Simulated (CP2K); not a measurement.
## TaTiCN under changes of volume

One of the cells (10.533 Å³/atom); the others are scaled copies at fixed shape and fractional positions:

```
Ta Ti N C
1.0
     3.09317    0.00000    0.00000
    -1.54659    2.67876    0.00000
    -1.54659   -0.89292    5.08477
Ta Ti N C
1 1 1 1
Direct
  0.49388 0.74694 0.24082
  0.50878 0.25439 0.76318
  0.00142 0.50071 0.50213
  0.99591 0.99796 0.99387
```

The cell comes from a database or a generator and needn't be the stable form of this composition.

```yaml
Program: CP2K 2026.2
Functional: PBEsol
Potentials_or_basis: POTENTIAL_UZH Ta GTH-PBE-q13, Ti GTH-PBE-q12, N GTH-PBE-q5, C GTH-PBE-q4; TZVP-MOLOPT-PBE-GTH basis
Density_cutoff: 6123 eV
k_mesh: 10 × 10 × 10
Occupations: fermi-dirac, width 0.05 eV
Spin: no spin polarisation
```

| volume (Å³/atom) | energy over the lowest point (meV/atom) | pressure (GPa) | largest force (eV/Å) |
| --- | --- | --- | --- |
| 9.901 | 9.24 | 10.7 | 0.457 |
| 10.112 | 0.09 | 3.4 | 0.358 |
| 10.322 | 0.00 | -3.1 | 0.265 |
| 10.533 | 8.05 | -9.0 | 0.266 |
| 10.744 | 23.41 | -14.2 | 0.342 |
| 10.954 | 45.35 | -19.0 | 0.411 |
| 11.165 | ? | ? | ? |

Problem. What does the run at 11.165 Å³/atom give?

Solution. Energy over the lowest point 73.30 meV/atom; pressure -23.2 GPa; largest force 0.468 eV/Å.

Worked out: A Birch-Murnaghan fit of order 3 (a polynomial in V^(-2/3)) to the other rows has its minimum at 10.22 Å³/atom with B0 = V·E''(V) = 315 GPa and B' = 4.0 at fixed shape and positions, which overstates the stiffness. It gives 73.34 meV/atom at 11.165 Å³/atom, against the run's 73.30, and -dE/dV = -23.4 GPa, against -23.2.

Energies are extrapolated to zero smearing.

Caveats: the potentials were made for another functional, which shifts forces and pressure; the basis of atomic orbitals isn't converged, which shifts pressures, moduli and gaps.

Cost: 7 timed runs behind this (PBEsol single point; inputs of 4 atoms) took 2.4 to 3.1 min of wall time each (median 2.6 min), on 3 MPI ranks of Intel Xeon Platinum 8259CL (Skylake/Cascade Lake). Launch command: `OMP_NUM_THREADS=1 mpirun -n 3 cp2k.psmp -i taticn_eos.inp -o taticn_eos.out`. The hosts were shared with other jobs.
